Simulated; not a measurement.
# WS2(101) (R3m bulk, slab 7 Å thick) with one Na in place of W in a 2 × 1 cell: what a tunnelling microscope would see

Aim: relax WS2(101) (R3m bulk, slab 7 Å thick) with one Na in place of W in a 2 × 1 cell, then simulate its STM images at several biases.

Method: DFT PBEsol, scalar-relativistic, plane waves, PAW.

## Step 1: Starting point

The structure is triclinic, space group P1 (No. 1). Conventional cell: a = 6.316 Å, b = 6.427 Å, c = 26.545 Å, α = 90.00°, β = 90.00°, γ = 104.22°. Around S (site symmetry 1) lie 2 W at 2.42 Å. S (site symmetry 1) has 2 W at 2.39 Å as nearest neighbours. W (site symmetry 1) is surrounded by 6 S at 2.39 to 2.42 Å. S (site symmetry 1) is surrounded by 3 W at 2.42 Å. Only part of the 18 independent sites is listed.

Structure file:

```
CELL_PARAMETERS angstrom
6.31600 0.00000 0.00000
-1.57900 6.23039 0.00000
0.00000 0.00000 26.54454
ATOMIC_POSITIONS crystal
S 0.07358 0.29432 0.37673
S 0.57358 0.29432 0.37673
S 0.44932 0.79729 0.39398
S 0.94932 0.79729 0.39398
W 0.26606 0.06423 0.41943
W 0.76606 0.06423 0.41943
S 0.33964 0.35855 0.47865
S 0.83964 0.35855 0.47865
S 0.21538 0.86152 0.49590
S 0.71538 0.86152 0.49590
W 0.03211 0.12846 0.52135
W 0.53211 0.12846 0.52135
S 0.10569 0.42278 0.58057
S 0.60569 0.42278 0.58057
S 0.48144 0.92575 0.59782
S 0.98144 0.92575 0.59782
W 0.29817 0.19269 0.62327
Na 0.79817 0.19269 0.62327
```

Slab cut from the bulk at the bulk's listed lattice constants, lower half held.

## Step 2: Relaxing the atoms

File input.yaml:

```yaml
crystal:
  lattice:
    - [6.31600154, 0.0, 0.0]
    - [-1.57900038, 6.23038662, 0.0]
    - [0.0, 0.0, 26.5445405544]
  atoms:
    - { symbol: S, position: [0.073579335, 0.29431733, 0.3767252999] }
    - { symbol: S, position: [0.573579335, 0.29431733, 0.3767252999] }
    - { symbol: S, position: [0.449322845, 0.79729139, 0.3939807017] }
    - { symbol: S, position: [0.949322845, 0.79729139, 0.3939807017] }
    - { symbol: W, position: [0.266057375, 0.06422949, 0.419430636] }
    - { symbol: W, position: [0.766057375, 0.06422949, 0.419430636] }
    - { symbol: S, position: [0.339636705, 0.35854682, 0.4786473319] }
    - { symbol: S, position: [0.839636705, 0.35854682, 0.4786473319] }
    - { symbol: S, position: [0.21538022, 0.86152088, 0.4959027338] }
    - { symbol: S, position: [0.71538022, 0.86152088, 0.4959027338] }
    - { symbol: W, position: [0.032114745, 0.12845898, 0.5213526681] }
    - { symbol: W, position: [0.532114745, 0.12845898, 0.5213526681] }
    - { symbol: S, position: [0.10569408, 0.42277632, 0.580569364] }
    - { symbol: S, position: [0.60569408, 0.42277632, 0.580569364] }
    - { symbol: S, position: [0.48143759, 0.92575037, 0.5978247658] }
    - { symbol: S, position: [0.98143759, 0.92575037, 0.5978247658] }
    - { symbol: W, position: [0.29817212, 0.19268847, 0.6232747001] }
    - { symbol: Na, position: [0.79817212, 0.19268847, 0.6232747001], spin: 1.0 }
basis:
  ecutwfc: 420.0
  fft_grid_basis: typed
kpoints:
  mp_grid: { grid: [4, 4, 1] }
hamiltonian:
  xc: pbesol
  pseudopotentials: { kind: paw }
scf:
  occupations: { method: gaussian, width: 0.05 }
output:
  forces: true
  eigenvalues: true
  populations: true
efield:
  axis: 3
  dipole_correction: true
  ramp_width: 0.04
magnetization:
  spin_polarized: true
relax:
  adjacent_minimum: "off"
  f_tol: 0.04
  max_steps: 40
  constraints: [{ sites: [0, 1, 2, 3, 4, 5, 6, 7] }]
```

Command:

```bash
$ dft run input.yaml --threads 4 --pin off --max-ram 8847MiB --backend cpu --events-out ev --progress --plain --runs-dir out
```

Log:

```text
Warning: RAYON_NUM_THREADS=4 ignored (pool sized by the plan → 4); use --threads N
Engine: dft, aarch64-unknown-linux-gnu
Pseudopotentials: kind: paw
Pseudopotential: S, paw, valence charge 6, recommended cutoff 420 eV (normal), S.paw
Pseudopotential: W, paw, valence charge 14, recommended cutoff 420 eV (normal), W.paw
Pseudopotential: Na, paw, valence charge 9, recommended cutoff 420 eV (normal), Na.paw
Functional definition: PBEsol
  exchange = pbesol_x
  correlation = pbesol_c
Crystal: 18 atoms, lattice volume = 1044.558 Å³
Basis set: ecut = 420 eV, 20445 PW (Γ), exchange–correlation on 90×90×360 points (8 copies of the dense FFT grid, shifted against one another)
Bands: 94, of which v1, the nominal top of the filled ones, is band 76 counted from 1 (75 counted from 0)
Symmetry: 1 space group operations
k-points: 10 of 16 (time reversal used)
Non-local potential: S, projectors of the file, l = 0: 2, l = 1: 2, l = 2: 2
Non-local potential: W, projectors of the file, l = 0: 3, l = 1: 2, l = 2: 2, l = 3: 1
Non-local potential: Na, projectors of the file, l = 0: 3, l = 1: 2, l = 2: 1
PAW form: soft (Blöchl's): semilocal exchange-correlation on the pseudo side does not see the compensation charge
PAW frozen core: S, regenerated for the run's functional, and the local potential with it (the file was generated under x = pbe(κ = 0.804, μ = 0.2195149727645171), c = pbe(β = 0.06672455060314922))
PAW frozen core: W, regenerated for the run's functional, and the local potential with it (the file was generated under x = pbe(κ = 0.804, μ = 0.2195149727645171), c = pbe(β = 0.06672455060314922))
PAW frozen core: Na, regenerated for the run's functional, and the local potential with it (the file was generated under x = pbe(κ = 0.804, μ = 0.2195149727645171), c = pbe(β = 0.06672455060314922))
PAW one-centre angular grid: S, 110 points (default); XC on 64 Gauss nodes
PAW one-centre angular grid: W, 590 points (default); XC on 64 Gauss nodes
PAW one-centre angular grid: Na, 110 points (default); XC on 64 Gauss nodes
Initial density: superposition of atomic densities (neutral atoms: chi_scale 0, normalization atom)
Starting moments: Σ|m| = 1 μB on 1 of 18 sites
Initial wavefunctions: pseudopotential atomic-orbital guess
Functional: x = pbesol(κ = 0.804, μ = 0.12345679012345678), c = pbesol(β = 0.046)
SCF iter   1: F=—  HF=-63388.136950 eV  |F-HF|=—  |Δ(HF+E_count)|=         —  Δρ=2.14e-2 (↑2.14e-2 ↓2.10e-2)  dr2=3.47e1  dr2_m=1.69e0  M=0.080 μB ∫|m|=0.122 μB  β_m=0.30  ethr=3.10e-3  p=-0.000 e·Å  D=-1.70e-7 V/Å  ΔV_dip=0.00 eV  dr2_dipole=6.31e0  V_vac-E_F(+/−)=6.73/6.73 eV  ⟨swp⟩=8.2  Hψ=8729  notcnv=0  defer=7
efield: sawtooth ramp at fractional position 0.9800 (placed from the atoms, in the widest stretch of the axis that holds none; the zero of the levels goes with the place), width 0.0400; the density the first Hamiltonian is built on has a dipole p = -0.000 e·Å; the dipole correction subtracts the counter field D = -1.70e-7 V/Å, which shifts the + side's vacuum level by +0.00 eV against the − side's; the planar-averaged density in the ramp window peaks in size at 2.6e-6 e/Å³
preconditioner: auto → LDOS  [metal: Δε(μ)=0.014 eV  Ē_g=8.219 eV  σ=0.050 eV  W_gap=0.15  n_scr=120 (ndim 8)  ℏωp=11.7 eV  f_vac=0.626  D(μ)=12.50/eV (n_scr^D=62)]
spin=Collinear: LDOS preconditioning applied to the charge; magnetization (m = ρ↑ − ρ↓) channel mixes plain (no charge-response kernel on spin).
SCF iter   2: F=—  HF=-63384.048122 eV  |F-HF|=—  |Δ(HF+E_count)|=    4.09e0  Δρ=1.36e-2 (↑1.36e-2 ↓1.35e-2)  dr2=1.16e1  dr2_m=8.56e-1  M=0.105 μB ∫|m|=0.135 μB  β_m=0.30  ethr=3.10e-3  p=0.244 e·Å  D=4.22e-2 V/Å  ΔV_dip=-1.12 eV  dr2_dipole=2.62e0  V_vac-E_F(+/−)=5.47/6.59 eV  ⟨swp⟩=3.0  Hψ=3158  notcnv=0  defer=266  κ⁻¹=1.0e0(r=1)
[... 63 lines left out ...]
E sigma→0 (E₀):  -63384.607156 eV
Entropy (-TS):   -0.012692 eV (-0.705 meV/atom)
Fermi energy:    -0.051965 eV
Dipole field:    D = 0.121731 V/Å  (p = 0.702704 e·Å, saw-weighted, corrected)
Work function:   Φ+ = 2.9544 eV   Φ− = 6.1857 eV
Levels:          The Fermi level and band energies are counted from a zero that moves with the ramp; work functions are not
--- Per-component energies (eV) ---
  E_band       = -2701.997971
  E_kinetic    = 3648.963930
  E_local      = -124765.138470  (includes V_loc(G=0)·N_el)
  E_nonlocal   = 477.341111
  E_hartree    = 60478.060127
  E_xc         = -2512.288036
  E_vxc        = -2283.522832  (∫ρ·V_xc dr)
  E_paw        = -49443.514388  (= ΣΔE_a)
  E_vpaw       = -734.779940  (= ΣTr[D̂ρ^β])
  E_aug_tail   = -0.000328  (compensation charges beyond the density's cutoff)
  E_efield     = 0.042771  (sawtooth field / dipole correction)
  E_vefield    = -0.977017  (∫n·V_field dr)
  E_ewald      = 48730.025427
  E_core_change = 1.907046  (= ΣΔE_core)
  E_smearing   = -0.012692  (= −TS)
  E_closure    = 0.000000  (closes the sum)
  Σ components = -63384.613502   (vs F -63384.613502, Δ=0.00e0)
--- Forces (eV/Å), atoms counted from 1 ---
  atom   1  S      0.02449546    -0.88753988     0.24465798
  atom   2  S     -0.01882888    -0.86110765     0.26067938
  atom   3  S     -0.06897647     0.58557546    -0.21224629
  atom   4  S      0.05878011     0.59213311    -0.22878370
  atom   5  W      0.00234457     0.41054414    -0.17198677
  atom   6  W     -0.00262618     0.37312174     0.26827818
  atom   7  S     -0.00107543    -0.45457440     0.07403038
  atom   8  S      0.00490273     0.21882721    -0.27078137
  atom   9  S      0.00044619    -0.00573601     0.00203466
  atom  10  S     -0.00010694     0.00137463    -0.00205833
  atom  11  W      0.00033741     0.01680024    -0.00620240
  atom  12  W      0.00399485    -0.01480981     0.00608636
  atom  13  S     -0.01747335    -0.02699535    -0.00069481
  atom  14  S     -0.00751139    -0.02127547     0.01125505
  atom  15  S      0.02572735     0.03940492     0.00825289
  atom  16  S      0.00360367     0.02911564     0.03469502
  atom  17  W     -0.00811014     0.00339226     0.00735072
  atom  18  Na     0.00007574     0.00176211    -0.02461670
  max |Σ_I F_I| component: 4.97e-5 eV/Å
--- Band table (eV; the first three rows and the last of 20) ---
[... 4 lines left out ...]
--- Relaxed structure (6 steps of the walk, 6 accepted, 0 SCFs on fresh bases) ---
  F+E_penalty+E_count = -63384.61350210 eV   max|allowed force component| = 3.940e-2 eV/Å
  atoms:
    - { symbol: S, position: [0.073579335, 0.29431733, 0.3767252999] }
    - { symbol: S, position: [0.573579335, 0.29431733, 0.3767252999] }
    - { symbol: S, position: [0.4493228450000001, 0.79729139, 0.3939807017] }
    - { symbol: S, position: [0.949322845, 0.79729139, 0.3939807017] }
    - { symbol: W, position: [0.26605737499999993, 0.06422949000000001, 0.419430636] }
    - { symbol: W, position: [0.7660573750000002, 0.06422949000000001, 0.419430636] }
    - { symbol: S, position: [0.33963670500000004, 0.35854682000000004, 0.4786473319] }
    - { symbol: S, position: [0.839636705, 0.35854682000000004, 0.4786473319] }
    - { symbol: S, position: [0.21692680486889235, 0.8698136227825266, 0.49670762293905196] }
    - { symbol: S, position: [0.7150627028272118, 0.8591372774687508, 0.4963950749685197] }
    - { symbol: W, position: [0.023665145935951495, 0.13376229609164303, 0.5222022784617137] }
    - { symbol: W, position: [0.54291555487479, 0.1328065977951846, 0.5220788199321127] }
    - { symbol: S, position: [0.11272527257289126, 0.43590360067661954, 0.5809896271314813] }
    - { symbol: S, position: [0.6035953284751795, 0.4357891409464731, 0.5807722249605013] }
    - { symbol: S, position: [0.47721782849107475, 0.9199013350410657, 0.5993491345873213] }
    - { symbol: S, position: [0.9835642669308334, 0.9194206269091062, 0.6000454332941428] }
    - { symbol: W, position: [0.29744241289150103, 0.19011534709644923, 0.6091474537183027] }
    - { symbol: Na, position: [0.8039168565112649, 0.2182230544614639, 0.6465534301799667] }
--- Löwdin populations: 18 sites ---
  site symbol       q [e]    m [muB]
     0      S      6.1749     0.1815
     1      S      6.1773     0.1808
     2      S      6.1640     0.1676
     3      S      6.1638     0.1816
     4      W     13.3865    -0.0312
     5      W     13.4057    -0.0280
     6      S      6.0791     0.0162
     7      S      6.0241     0.0109
     8      S      6.0639     0.0173
     9      S      6.0382     0.0166
    10      W     13.5145     0.0072
    11      W     13.5154     0.0074
    12      S      6.2736     0.0102
    13      S      6.2761     0.0094
    14      S      6.3010     0.0088
    15      S      6.3105     0.0084
    16      W     13.5021     0.0427
    17     Na      8.3349    -0.0000
  spilling = 0.008573 (of n_electrons = 151.000000)
```

Run time: 12 min. Hardware: 4 threads of Arm Neoverse V2, shared host; peak memory 3 GiB.

Step by step:

| step | energy from step 1 (eV/cell) | largest force component (eV/Å) |
| --- | --- | --- |
| 1 | 0.0000 | 4.5430 |
| 2 | -1.0231 | 1.8270 |
| 3 | -1.5099 | 0.8108 |
| 4 | -1.6259 | 0.2968 |
| 5 | -1.6483 | 0.0812 |
| 6 | -1.6501 | 0.0394 |

Step 1 is the start.

A dipole layer in the vacuum cancels the field that periodic copies would set up if the slab's two faces differ.

Atoms 1, 2, 3, 4, 5, 6, 7, 8 (counted from 1; the input counts from 0) are held at their places.

Read from this run: work function 2.95 eV (top face), 6.19 eV (bottom face); dipole along +c 0.703 e·Å per cell.

(Continued in part 2 of 2.)
